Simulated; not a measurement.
# CH₇BSSi: single points with varied inputs, part 2 of 2

Gaussian basis; the settings change from run to run. Earlier steps stand in the parts before.

**9. HSE06/6-31G***

Set apart from the defaults: a point charge of 2.00 e beside it.

in.yaml

```yaml
crystal:
  periodic: [false, false, false]
  atoms:
    - {symbol: Si, position_ang: [-0.856271, 1.214136, 0.068168]}
    - {symbol: C, position_ang: [0.350449, -0.068542, 0.746486]}
    - {symbol: B, position_ang: [1.121640, -0.711410, -0.429996]}
    - {symbol: S, position_ang: [0.615941, -2.180347, -1.303410]}
    - {symbol: H, position_ang: [-1.916811, 0.541650, -0.727155]}
    - {symbol: H, position_ang: [-1.494785, 1.952344, 1.190523]}
    - {symbol: H, position_ang: [-0.152414, 2.190608, -0.803566]}
    - {symbol: H, position_ang: [-0.247059, -0.776336, 1.329274]}
    - {symbol: H, position_ang: [1.019026, 0.475052, 1.421534]}
    - {symbol: H, position_ang: [2.107727, -0.208715, -0.883845]}
    - {symbol: H, position_ang: [-0.481943, -2.485543, -0.587413]}
basis:
  gaussian: {orbitals: "6-31G*", point_charges: [{charge: 2.00, position_ang: [6.458, -0.626, -0.876]}]}
hamiltonian: {xc: {name: HSE06}}
output: {forces: true}
```

Command:

```sh
$ dft run in.yaml --threads 2 --pin off --events-out ev --progress --plain --max-ram 4352MiB
```

What it wrote, shortened:

```text
Functional definition: HSE06
  name "HSE06"
  cite "Heyd, Scuseria & Ernzerhof, J. Chem. Phys. 118, 8207 (2003) doi:10.1063/1.1564060"
  cite "Krukau, Vydrov, Izmaylov & Scuseria, J. Chem. Phys. 125, 224106 (2006) doi:10.1063/1.2404663"
  cite "Heyd & Scuseria, J. Chem. Phys. 120, 7274 (2004) doi:10.1063/1.1668634"
  cite "Ernzerhof & Perdew, J. Chem. Phys. 109, 3313 (1998) doi:10.1063/1.476928"
  cite "Perdew, Burke & Ernzerhof, Phys. Rev. Lett. 77, 3865 (1996) doi:10.1103/PhysRevLett.77.3865"
  parent pbe
[...]
  # The whole range is PBE's own exchange, as in plane waves. The composition of these papers is wPBEh.
[...]
842 factors; integrals over basis functions are off by at most 6.2e-4 eV
124 factors; integrals over basis functions are off by at most 3.1e-7 eV
[...]
Atom 1 at     0.350449    -0.068542     0.746486 Å, force     0.464428    -0.219747    -0.013478 eV/Å
Atom 2 at     1.121640    -0.711410    -0.429996 Å, force    -0.523497    -0.075649     0.256528 eV/Å
Atom 3 at     0.615941    -2.180347    -1.303410 Å, force     0.139413    -0.072007    -0.136259 eV/Å
Atom 4 at    -1.916811     0.541650    -0.727155 Å, force     0.070829    -0.049288    -0.014028 eV/Å
Atom 5 at    -1.494785     1.952344     1.190523 Å, force     0.087024    -0.039036     0.024546 eV/Å
Atom 6 at    -0.152414     2.190608    -0.803566 Å, force     0.119370     0.000130    -0.034118 eV/Å
Atom 7 at    -0.247059    -0.776336     1.329274 Å, force    -0.022790    -0.041628     0.051210 eV/Å
Atom 8 at     1.019026     0.475052     1.421534 Å, force    -0.001073     0.063356     0.124248 eV/Å
Atom 9 at     2.107727    -0.208715    -0.883845 Å, force     0.436660     0.123608    -0.095879 eV/Å
Atom 10 at    -0.481943    -2.485543    -0.587413 Å, force    -0.029943    -0.055422     0.007276 eV/Å
Dipole moment:    -0.564952     0.020307     0.367812 e Å
```

It took 2.5 s on 2 threads of Arm Neoverse V1, shared host.

Largest force 0.708 eV/Å, dipole 3.24 D.

**10. r2SCAN/6-31G***

Set apart from the defaults: density fitting with cc-pVTZ-jkfit, D3(BJ) dispersion, high accuracy.

in.yaml: that of step 9 with these lines changed.

```diff
@@ -15,4 +15,5 @@
 basis:
-  gaussian: {orbitals: "6-31G*", point_charges: [{charge: 2.00, position_ang: [6.458, -0.626, -0.876]}]}
-hamiltonian: {xc: {name: HSE06}}
+  gaussian: {orbitals: "6-31G*", fitting: {mean_field: cc-pVTZ-jkfit}}
+hamiltonian: {xc: {name: r2SCAN}, dispersion: d3bj}
+accuracy: high
 output: {forces: true}
```

The command is unchanged.

What it wrote, shortened:

```text
Warning: the engine holds no damping parameters fitted to this dispersion correction and functional, so the run takes those fitted to r2scan beside the three-body term, which d3bj leaves out (hamiltonian.dispersion, under Limitations)
Functional definition: r2SCAN
  name "r2SCAN"
  cite "Furness, Kaplan, Ning, Perdew & Sun, J. Phys. Chem. Lett. 11, 8208 (2020) doi:10.1021/acs.jpclett.0c02405"
  cite "Furness, Kaplan, Ning, Perdew & Sun, J. Phys. Chem. Lett. 11, 9248 (2020) doi:10.1021/acs.jpclett.0c03077"
  parent r2scan
[...]
610 factors; integrals over basis functions are off by at most 1.6e-1 eV
[...]
mean field -20537.42241237 eV, -754.7363528898 hartree, gradient 2.6e-8 eV, S^2 0.000000; 0 other end points of the search recorded, 0 dependent functions left out
[...]
reference -20537.42241315 eV, -754.7363529184 hartree; 24, 24 occupied and 58, 58 virtual orbitals, 610 factors
Total energy: -20537.49574321 eV, -754.7390477484 hartree
Atom 0 at    -0.856271     1.214136     0.068168 Å, force    -0.038095     0.065701    -0.073241 eV/Å
Atom 1 at     0.350449    -0.068542     0.746486 Å, force    -0.017995    -0.000158     0.052155 eV/Å
Atom 2 at     1.121640    -0.711410    -0.429996 Å, force     0.143559     0.174155     0.003805 eV/Å
Atom 3 at     0.615941    -2.180347    -1.303410 Å, force     0.056930    -0.205361    -0.235115 eV/Å
Atom 4 at    -1.916811     0.541650    -0.727155 Å, force    -0.044644    -0.012094    -0.027465 eV/Å
Atom 5 at    -1.494785     1.952344     1.190523 Å, force    -0.036039     0.035685     0.033102 eV/Å
Atom 6 at    -0.152414     2.190608    -0.803566 Å, force     0.009810     0.037558    -0.028462 eV/Å
Atom 7 at    -0.247059    -0.776336     1.329274 Å, force    -0.062327    -0.104665     0.108876 eV/Å
Atom 8 at     1.019026     0.475052     1.421534 Å, force     0.096461     0.038769     0.094882 eV/Å
Atom 9 at     2.107727    -0.208715    -0.883845 Å, force     0.050860     0.029733    -0.019749 eV/Å
Atom 10 at    -0.481943    -2.485543    -0.587413 Å, force    -0.158519    -0.059322     0.091211 eV/Å
Dipole moment:    -0.148590     0.027575     0.315729 e Å
```

It took 8 s on 2 threads of Arm Neoverse V1, shared host.

Largest force 0.317 eV/Å, dipole 1.68 D.

**11. All runs side by side**

| level | charge | multiplicity | geometry | functions | energy (eV) | time |
| --- | --- | --- | --- | --- | --- | --- |
| HF/def2-SVP | 0 | 1 | relaxed | 99 | -20486.398 | 0.9 s |
| PBE0-DH/def2-TZVPD | 0 | 1 | shaken | 226 | -20531.069 | 24 s |
| wB97X/def2-SVP | 0 | 1 | relaxed | 99 | -20533.517 | 5.5 s |
| RPA/6-31G* | -1 | 2 | relaxed | 82 | -20509.800 | 8.5 s |
| PBE-QIDH/def2-TZVPP | 0 | 1 | shaken | 244 | -20527.865 | 2.3 min |
| wB97/STO-3G | 0 | 1 | shaken | 35 | -20343.012 | 2.5 s |
| PBE0-DH/def2-mTZVP | 0 | 1 | shaken | 103 | -20526.928 | 5.5 s |
| HSE06/6-31G* | 0 | 1 | relaxed, point charge | 82 | -20530.408 | 2.5 s |
| r2SCAN/6-31G* | 0 | 1 | relaxed | 82 | -20537.496 | 8 s |

**12. Results**

This closing draws on all 2 parts.

| quantity | value |
| --- | --- |
| runs | 9 |
| quickest | HF/def2-SVP, 0.9 s |
| slowest | PBE-QIDH/def2-TZVPP, 2.3 min |
| spread of total energies, same state and geometry | 51.1 eV |
| dipole, same state and geometry | 1.53 to 1.68 D |

**Reading.** PBE-QIDH/def2-TZVPP took 152 times as long as HF/def2-SVP. The jobs differ in tasks and options as well as level. At the PBE0-D4/def2-TZVP geometry and in the same state, runs without warnings or point charges leave forces up to 0.60 eV/Å (HF/def2-SVP), against 8.3 eV/Å where the atoms were moved. At that geometry and state the dipole changes by 10 % between the lowest and highest value.
